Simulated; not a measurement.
# NaI: a trial structure relaxed, part 2 of 2

The task: take a trial cell of NaI to zero force and stress.

DFT PBE+D3(BJ), scalar-relativistic, plane waves, PAW. The steps go on from the part before.

## (6) Relaxing again on a mesh for the new cell

input.yaml reads:

```yaml
crystal:
  lattice:
    - [4.3457578523, 0.0, 0.0]
    - [0.0, 4.3457578523, 0.0]
    - [0.0, 0.0, 4.5228206948]
  atoms:
    - { symbol: Na, position: [0.0, 0.0, 0.0] }
    - { symbol: I, position: [0.5, 0.5, 0.0] }
basis:
  ecutwfc: 420
kpoints:
  mp_grid: { grid: [6, 6, 6] }
hamiltonian:
  xc: pbe
  dispersion: d3bj
scf:
  occupations: { method: gaussian, width: 0.02 }
output:
  forces: true
  stress: true
  eigenvalues: true
relax:
  adjacent_minimum: "off"
  f_tol: 0.01
  max_steps: 80
  cell: { stress_tol: 0.05 }
```

Started as:

```
$ dft run input.yaml --threads 1 --pin off --max-ram 2048MiB --backend cpu --events-out ev --progress --plain --runs-dir out
```

The log of the run (excerpt; [...] marks lines left out):

```text
Warning: RAYON_NUM_THREADS=1 ignored (pool sized by the plan → 1); use --threads N
[...]
Pseudopotentials: kind: paw
Pseudopotential: Na, paw, valence charge 9, recommended cutoff 420 eV (normal), Na.paw
Pseudopotential: I, paw, valence charge 17, recommended cutoff 420 eV (normal), I.paw
Functional definition: PBE
[...]
Crystal: 2 atoms, lattice volume = 85.416 Å³
Basis set: ecut = 420 eV, 1663 PW (Γ), exchange–correlation on 60×60×64 points (8 copies of the dense FFT grid, shifted against one another)
Bands: 17, of which v1, the nominal top of the filled ones, is band 13 counted from 1 (12 counted from 0)
Symmetry: 16 space group operations
Space group: P4/mmm (ITA 123), of the structure as read, at distance tolerance 4.4e-5 Å
k-points: 40 of 216
[...]
SCF iter   1: F=—  HF=-9001.958362 eV  |F-HF|=—  |Δ(HF+E_count)|=         —  Δρ=8.45e-4  dr2=5.16e-4  ethr=1.77e-3  ⟨swp⟩=7.0  Hψ=3805  notcnv=0
[...]
--- Forces (eV/Å), atoms counted from 1 ---
  atom   1  Na     0.00000000     0.00000000     0.00000000
  atom   2  I      0.00000000    -0.00000000     0.00000000
[...]
--- Stress (GPa, compression-positive) ---
       -0.006135       0.000000       0.000000
        0.000000      -0.006135       0.000000
        0.000000       0.000000       0.000286
  P = ⅓ Tr σ = -0.0040 GPa (-0.040 kbar)
--- Band table (eV; the first three rows and the last of 40) ---
  k-point 0: bands = ["-49.4854", "-41.6309", "-41.6255", "-41.5851", "-41.5851", "-41.5737", "-21.4401", "-21.3822", "-21.3822", "-9.5034", "1.0536", "1.0536", "1.2559", "4.5653", "7.5277", "8.2064", "11.6537"]
[...]
--- Relaxed structure (1 steps of the walk, 1 accepted, 1 SCFs on fresh bases) ---
  F+E_penalty+E_count = -9001.95788150 eV   max|allowed force component| = 3.155e-30 eV/Å   (the final SCF, on the basis selected at the relaxed cell)
  cell:  # Å, volume = 85.4162 Å³
    - [4.3457578523, 0.0, 0.0]
    - [0.0, 4.3457578523, 0.0]
    - [0.0, 0.0, 4.5228206948]
  atoms:
    - { symbol: Na, position: [0.0, 0.0, 0.0] }
    - { symbol: I, position: [0.5, 0.5, 0.0] }
```

Wall time 7.8 s (1 thread of Arm Neoverse V1, shared host); peak memory 0.36 GiB.

The steps of the relaxation:

```
step  E - E(step 1) (eV/cell)  largest force component (eV/Å)  pressure (GPa)  volume (Å³)
   1                   0.0000                          0.0000            0.00        85.42
   2                   0.0000                          0.0000            0.00        85.42
```

Step 1 is the start. Step 2 repeats the geometry before it on a plane-wave basis chosen anew for that cell, so its energy need not be comparable with the rows above.

|  | before | after | change |
| --- | --- | --- | --- |
| a (Å) | 4.346 | 4.346 | 0.0 % |
| b (Å) | 4.346 | 4.346 | 0.0 % |
| c (Å) | 4.523 | 4.523 | 0.0 % |
| volume (Å³/atom) | 42.71 | 42.71 | 0.0 % |
| shortest distance (Å) | 3.073 | 3.073 | 0.0 % |
| space group (0.01 Å) | P4/mmm | P4/mmm | same |

Forces and stress were held to the start's 16 operations: a distortion of lower symmetry was not tested.

## (7) Variant: ecutrho_ratio 9, lower_state_search standard, accuracy high, ecutwfc left out

Changes to input.yaml since step 6:

```diff
@@ -9,3 +9,3 @@
 basis:
-  ecutwfc: 420
+  ecutrho_ratio: 9
 kpoints:
@@ -17,10 +17,7 @@
   occupations: { method: gaussian, width: 0.02 }
+  lower_state_search: standard
 output:
   forces: true
+  eigenvalues: true
   stress: true
-  eigenvalues: true
-relax:
-  adjacent_minimum: "off"
-  f_tol: 0.01
-  max_steps: 80
-  cell: { stress_tol: 0.05 }
+accuracy: high
```

Started as:

```
$ dft run input.yaml --threads 1 --pin off --max-ram 2048MiB --backend cpu --events-out ev --progress --plain --runs-dir out
```

The log of the run:

```text
Warning: RAYON_NUM_THREADS=1 ignored (pool sized by the plan → 1); use --threads N
Engine: dft, aarch64-unknown-linux-gnu
Pseudopotentials: kind: paw
Pseudopotential: Na, paw, valence charge 9, recommended cutoff 420 eV (normal), Na.paw
Pseudopotential: I, paw, valence charge 17, recommended cutoff 420 eV (normal), I.paw
Functional definition: PBE
  parameter kappa = 0.804
  parameter beta = 0.06672455060314922
  exchange = pbe_x(kappa = kappa, mu = beta*pi^2/3)
  correlation = pbe_c(beta = beta)
Crystal: 2 atoms, lattice volume = 85.416 Å³
Basis set: ecut = 420 eV, 1663 PW (Γ), exchange–correlation on 100×100×108 points (8 copies of the dense FFT grid, shifted against one another)
Bands: 17, of which v1, the nominal top of the filled ones, is band 13 counted from 1 (12 counted from 0)
Symmetry: 16 space group operations
Space group: P4/mmm (ITA 123), of the structure as read, at distance tolerance 4.4e-5 Å
k-points: 40 of 216
Non-local potential: Na, projectors of the file, l = 0: 3, l = 1: 2, l = 2: 1
Non-local potential: I, projectors of the file, l = 0: 2, l = 1: 2, l = 2: 2, l = 3: 2
PAW form: soft (Blöchl's): semilocal exchange-correlation on the pseudo side does not see the compensation charge
PAW one-centre angular grid: Na, 110 points (default); XC on 64 Gauss nodes
PAW one-centre angular grid: I, 590 points (default); XC on 64 Gauss nodes
Initial density: superposition of atomic densities (neutral atoms: chi_scale 0, normalization atom), corrected by the library's trained network
Initial wavefunctions: pseudopotential atomic-orbital guess
Functional: x = pbe(κ = 0.804, μ = 0.2195149727645171), c = pbe(β = 0.06672455060314922)
SCF iter   1: F=—  HF=-9001.958324 eV  |F-HF|=—  |Δ(HF+E_count)|=         —  Δρ=8.47e-4  dr2=5.16e-4  ethr=1.77e-3  ⟨swp⟩=7.1  Hψ=3805  notcnv=0
preconditioner: auto → Resta (q_TF=auto, 2.238 Å⁻¹)  ε∞=2.3  [insulator: Δε(μ)=2.867 eV  Ē_g=10.147 eV  σ=0.020 eV  W_gap=1.00  n_scr=18 (ndim 8)  ℏωp=11.4 eV  f_vac=0.295  D(μ)=0.00/eV (n_scr^D=0)  ε∞_Penn≈2.3]
SCF iter   2: F=—  HF=-9001.957815 eV  |F-HF|=—  |Δ(HF+E_count)|=   5.09e-4  Δρ=5.60e-4  dr2=4.85e-4  ethr=1.99e-6  ⟨swp⟩=3.1  Hψ=1839  notcnv=0
SCF iter   3: F=—  HF=-9001.957767 eV  |F-HF|=—  |Δ(HF+E_count)|=   4.81e-5  Δρ=3.15e-4  dr2=1.45e-4  ethr=1.86e-6  ⟨swp⟩=2.2  Hψ=944  notcnv=0
SCF iter   4: F=—  HF=-9001.957862 eV  |F-HF|=—  |Δ(HF+E_count)|=   9.44e-5  Δρ=7.61e-5  dr2=7.61e-6  ethr=5.59e-7  ⟨swp⟩=3.0  Hψ=1348  notcnv=0
SCF iter   5: F=—  HF=-9001.957867 eV  |F-HF|=—  |Δ(HF+E_count)|=   4.77e-6  Δρ=3.02e-5  dr2=1.20e-6  ethr=2.93e-8  ⟨swp⟩=2.9  Hψ=1199  notcnv=0
SCF iter   6: F=—  HF=-9001.957866 eV  |F-HF|=—  |Δ(HF+E_count)|=   2.54e-7  Δρ=1.18e-5  dr2=2.12e-7  ethr=4.61e-9  ⟨swp⟩=3.0  Hψ=1184  notcnv=0
iter 7 met the thresholds in force, and the SCF goes on for the forces or the stress (scf.convergence.dr2_threshold)
SCF iter   7: F=-9001.957866 eV  HF=-9001.957866 eV  |F-HF|=1.51e-8  |Δ(HF+E_count)|=   6.61e-8  Δρ=3.66e-6  dr2=1.88e-8  ethr=3.85e-10  ⟨swp⟩=6.2  Hψ=2818  notcnv=0
SCF iter   8: F=—  HF=-9001.957866 eV  |F-HF|=—  |Δ(HF+E_count)|=   6.02e-9  Δρ=1.14e-6  dr2=2.58e-9  ethr=7.24e-11  ⟨swp⟩=2.6  Hψ=1099  notcnv=0
SCF iter   9: F=—  HF=-9001.957866 eV  |F-HF|=—  |Δ(HF+E_count)|=  8.39e-10  Δρ=2.06e-7  dr2=5.41e-11  ethr=9.92e-12  ⟨swp⟩=2.3  Hψ=906  notcnv=0
SCF iter  10: F=-9001.957866 eV  HF=-9001.957866 eV  |F-HF|=0.00e0  |Δ(HF+E_count)|=  3.64e-12  Δρ=1.63e-8  dr2=2.97e-13  ethr=1.00e-12  ⟨swp⟩=6.2  Hψ=2816  notcnv=0
SCF 1 converged in 10 iterations: F = -9001.957866 eV  dr2 = 2.97e-13
SCF converged after 10 iterations
Free energy (F): -9001.957866 eV
Harris-Foulkes:  -9001.957866 eV  (|F-HF|=0.00e0)
Internal energy: -9001.957866 eV  (E = F + TS)
E sigma→0 (E₀):  -9001.957866 eV
Fermi energy:    3.130536 eV
--- Per-component energies (eV) ---
  E_band       = -658.886268
  E_kinetic    = 309.920201
  E_local      = -3846.223667  (includes V_loc(G=0)·N_el)
  E_nonlocal   = 25.071324
  E_hartree    = 1744.695790
  E_xc         = -167.246027
  E_vxc        = -178.941048  (∫ρ·V_xc dr)
  E_paw        = -5080.379642  (= ΣΔE_a)
  E_vpaw       = -458.104651  (= ΣTr[D̂ρ^β])
  E_aug_tail   = 0.000002  (compensation charges beyond the density's cutoff)
  E_ewald      = -1987.417911
  E_disp       = -0.377938  (pairwise vdW)
  E_smearing   = -0.000000  (= −TS)
  E_closure    = 0.000000  (closes the sum)
  Σ components = -9001.957866   (vs F -9001.957866, Δ=0.00e0)
--- Forces (eV/Å), atoms counted from 1 ---
  atom   1  Na    -0.00000000    -0.00000000     0.00000000
  atom   2  I      0.00000000     0.00000000     0.00000000
  max |Σ_I F_I| component: 4.40e-29 eV/Å
--- Stress (GPa, compression-positive) ---
       -0.006151       0.000000       0.000000
        0.000000      -0.006151       0.000000
        0.000000       0.000000       0.000274
  P = ⅓ Tr σ = -0.0040 GPa (-0.040 kbar)
--- Band table (eV; the first three rows and the last of 40) ---
  k-point 0: bands = ["-49.4854", "-41.6309", "-41.6255", "-41.5851", "-41.5851", "-41.5737", "-21.4401", "-21.3822", "-21.3822", "-9.5034", "1.0536", "1.0536", "1.2559", "4.5653", "7.5277", "8.2064", "11.6537"]
  k-point 1: bands = ["-49.4854", "-41.6309", "-41.6255", "-41.5851", "-41.5851", "-41.5737", "-21.4405", "-21.3821", "-21.3821", "-9.4791", "0.8594", "1.0840", "1.0840", "4.9659", "7.6396", "8.4978", "11.1638"]
  k-point 2: bands = ["-49.4854", "-41.6309", "-41.6255", "-41.5851", "-41.5851", "-41.5736", "-21.4414", "-21.3821", "-21.3821", "-9.4294", "0.2458", "1.1468", "1.1468", "5.7383", "7.9024", "8.2045", "10.6526"]
  k-point 39: bands = ["-49.4853", "-41.6310", "-41.6249", "-41.5852", "-41.5852", "-41.5733", "-21.4412", "-21.3860", "-21.3860", "-9.0799", "-0.0947", "-0.0947", "0.7187", "6.4863", "7.2562", "7.2562", "8.0024"]
```

Wall time 5.2 s (1 thread of Arm Neoverse V1, shared host); peak memory 0.43 GiB.

| run | ending | energy change | pressure (GPa) | gap (eV) | force (eV/Å) | cycles | time |
| --- | --- | --- | --- | --- | --- | --- | --- |
| step 6 | converged | 0 | 0.0 | 2.87 | 0.00 | - | 7.8 s |
| variant | converged | 0.0 meV/atom | 0.0 | 2.87 | 0.00 | 10 | 5.2 s |

Changing the numerical grids, search for lower states and accuracy level leaves the energy as it was (0.0 meV/atom).

## (8) What came out

The summary covers parts 1 to 2. Changes of volume or cell count from the first structure of part 1.

```
                              quantity                                                                      value
symmetry at the end (tolerance 0.02 Å)                                               space group P4/mmm (No. 123)
                     conventional cell  a = 4.346 Å, b = 4.346 Å, c = 4.523 Å, α = 90.00°, β = 90.00°, γ = 90.00°
                                volume                                                              42.71 Å³/atom
              energy over the elements                                                              -1.09 eV/atom
                       gap on the mesh                                                                    2.87 eV
```

The space group P4/mmm (No. 123) is kept, and the volume per atom grows by 15.2 % from the first guess. A negative formation energy is needed for stability but isn't enough; other structures and compounds were not set against it here. No finished test with a distortion of lower symmetry is shown, so the end may be a saddle point. Spin-orbit coupling is left out, which matters for the bands of I.
